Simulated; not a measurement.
# YLu2F: one candidate of a structure search, part 3 of 3

Where does this trial cell of YLu2F go when cell and atoms are let free?

DFT PBE, scalar-relativistic, plane waves, PAW. The steps go on from the part before.

### 4 Relaxation on the finer mesh

The end of the coarse run is made exact in the group found at a tolerance of 0.06 Å and reduced to its primitive cell.

The input, input.yaml:

```yaml
crystal:
  lattice:
    - [4.1245874098, 0.0, 0.0]
    - [0.0, 4.1245874098, 0.0]
    - [0.0, 0.0, 6.1600649091]
  atoms:
    - { symbol: "Y", position: [0.5, 0.5, 0.5] }
    - { symbol: Lu, position: [0.0, 0.0, 0.5] }
    - { symbol: Lu, position: [0.5, 0.5, 0.0] }
    - { symbol: F, position: [0.0, 0.0, 0.0] }
basis:
  ecutwfc: 420
kpoints:
  mp_grid: { grid: [12, 12, 8] }
hamiltonian:
  xc: pbe
scf:
  occupations: { method: gaussian, width: 0.1 }
output:
  forces: true
  stress: true
  eigenvalues: true
relax:
  adjacent_minimum: "off"
  f_tol: 0.01
  max_steps: 80
  cell: { stress_tol: 0.05 }
```

Launch:

```bash
dft run input.yaml --threads 1 --pin off --max-ram 2560MiB --backend cpu --events-out ev --progress --plain --runs-dir out
```

The program printed, cut to the lines that bear on the results:

```text
Warning: RAYON_NUM_THREADS=1 ignored (pool sized by the plan → 1); use --threads N
[...]
Pseudopotentials: kind: paw
Pseudopotential: Y, paw, valence charge 11, recommended cutoff 420 eV (normal), Y.paw
Pseudopotential: Lu, paw, valence charge 25, recommended cutoff 420 eV (normal), Lu.paw
Pseudopotential: F, paw, valence charge 7, recommended cutoff 420 eV (normal), F.paw
Functional definition: PBE
[...]
Crystal: 4 atoms, lattice volume = 104.796 Å³
[...]
  cell:  # Å, volume = 105.0696 Å³
    - [4.134358681503519, -8.424463075217768e-35, 0.0]
    - [-8.424463075217768e-35, 4.134358681503519, 0.0]
    - [0.0, 0.0, 6.146963840051602]
  atoms:
    - { symbol: Y, position: [0.5, 0.5, 0.5] }
    - { symbol: Lu, position: [1.791205097839427e-36, 1.3394851169204945e-37, 0.5] }
    - { symbol: Lu, position: [0.5, 0.5, 0.0] }
    - { symbol: F, position: [-6.255680492852096e-37, -4.2749525008100885e-38, 0.0] }
```

Wall time 4.6 min (1 thread of Arm Neoverse V1, shared host); peak memory 0.69 GiB.

Relaxation path:

| step | E - E(step 1) (eV/cell) | largest force component (eV/Å) | pressure (GPa) | volume (Å³) |
| --- | --- | --- | --- | --- |
| 1 | 0.0000 | 0.0000 | 0.12 | 104.80 |
| 2 | 0.0000 | 0.0000 | -0.05 | 105.21 |
| 3 | -0.0002 | 0.0000 | 0.00 | 105.07 |
| 4 | -0.0004 | 0.0000 | 0.01 | 105.07 |

Step 1 is the start. Step 4 repeats the geometry before it on a plane-wave basis chosen anew for that cell, so its energy need not be comparable with the rows above.

|  | before | after | change |
| --- | --- | --- | --- |
| a (Å) | 4.125 | 4.134 | +0.2 % |
| b (Å) | 4.125 | 4.134 | +0.2 % |
| c (Å) | 6.160 | 6.147 | -0.2 % |
| volume (Å³/atom) | 26.20 | 26.27 | +0.3 % |
| shortest distance (Å) | 2.917 | 2.923 | +0.2 % |
| space group (0.01 Å) | P4/mmm | P4/mmm | same |

Forces and stress were held to the start's 16 operations: a distortion of lower symmetry was not tested.

### 5 A further run, with the input changed

The input, input.yaml:

```yaml
crystal:
  lattice:
    - [4.1343586815, 0.0, 0.0]
    - [0.0, 4.1343586815, 0.0]
    - [0.0, 0.0, 6.1469638401]
  atoms:
    - { symbol: "Y", position: [0.5, 0.5, 0.5] }
    - { symbol: Lu, position: [0.0, 0.0, 0.5] }
    - { symbol: Lu, position: [0.5, 0.5, 0.0] }
    - { symbol: F, position: [0.0, 0.0, 0.0] }
basis:
  ecutwfc: 420
kpoints:
  mp_grid: { grid: [1, 1, 1] }
hamiltonian:
  xc: pbe
scf:
  occupations: { method: gaussian, width: 0.1 }
  max_iter: 100
output:
  forces: true
  eigenvalues: true
  stress: true
```

Launch:

```bash
dft run input.yaml --threads 1 --pin off --max-ram 2560MiB --backend cpu --events-out ev --progress --plain --runs-dir out
```

The program printed, cut to the lines that bear on the results:

```text
Warning: RAYON_NUM_THREADS=1 ignored (pool sized by the plan → 1); use --threads N
[...]
[... 5 set-up lines as earlier in the session ...]
[...]
Crystal: 4 atoms, lattice volume = 105.070 Å³
[...]
Fermi energy:    11.116090 eV
[...]
--- Forces (eV/Å), atoms counted from 1 ---
  atom   1  Y      0.00000000     0.00000000     0.00000000
  atom   2  Lu    -0.00000000     0.00000000     0.00000000
  atom   3  Lu    -0.00000000     0.00000000     0.00000000
  atom   4  F      0.00000000    -0.00000000     0.00000000
[...]
--- Stress (GPa, compression-positive) ---
       -6.507795       0.000000       0.000000
        0.000000      -6.507795       0.000000
        0.000000       0.000000      -5.466973
  P = ⅓ Tr σ = -6.1609 GPa (-61.609 kbar)
--- Band table (eV) ---
[...]
```

It took 1.4 s on 1 thread of Arm Neoverse V1, shared host; peak memory 0.3 GiB.

### 6 A look at that input

This run ends as converged. Convergence says nothing about whether the input makes sense.

The suspect setting: kpoints.mp_grid.grid is [1, 1, 1]. The zone is sampled at a single point, which suits only large cells or molecules.

The way back: set kpoints.mp_grid.grid to [12, 12, 8].

| run | ending | energy change | pressure (GPa) | gap (eV) | force (eV/Å) | cycles | time |
| --- | --- | --- | --- | --- | --- | --- | --- |
| step 4 | converged | 0 | 0.0 | 0.00 | 0.00 | - | 4.6 min |
| altered | converged | -1.04 eV/atom | -6.2 | 0.00 | 0.00 | 15 | 1.4 s |

Changing the k-point mesh moves the energy by -1.04 eV/atom, and the pressure goes from 0.0 to -6.2 GPa. The energy is not variational in the mesh, so the sign tells nothing.

### 7 What came out

The summary covers parts 1 to 3. Changes of volume or cell count from the first structure of part 1.

```
                                                              quantity                                                                      value
                                symmetry at the end (tolerance 0.05 Å)                                               space group P4/mmm (No. 123)
                                                     conventional cell  a = 4.134 Å, b = 4.134 Å, c = 6.147 Å, α = 90.00°, β = 90.00°, γ = 90.00°
                                                                volume                                                              26.27 Å³/atom
energy over the elements (uncorrected; H, N, O, F and Cl as molecules)                                                              -0.23 eV/atom
                                                       gap on the mesh                                                               none (metal)
```

**Reading.** The space group P4/mmm (No. 123) is kept, and the volume per atom grows by 26.1 % from the first guess. A negative formation energy is needed for stability but isn't enough; other structures and compounds were not set against it here. No finished test with a distortion of lower symmetry is shown, so the end may be a saddle point. Spin-orbit coupling is left out for Lu.
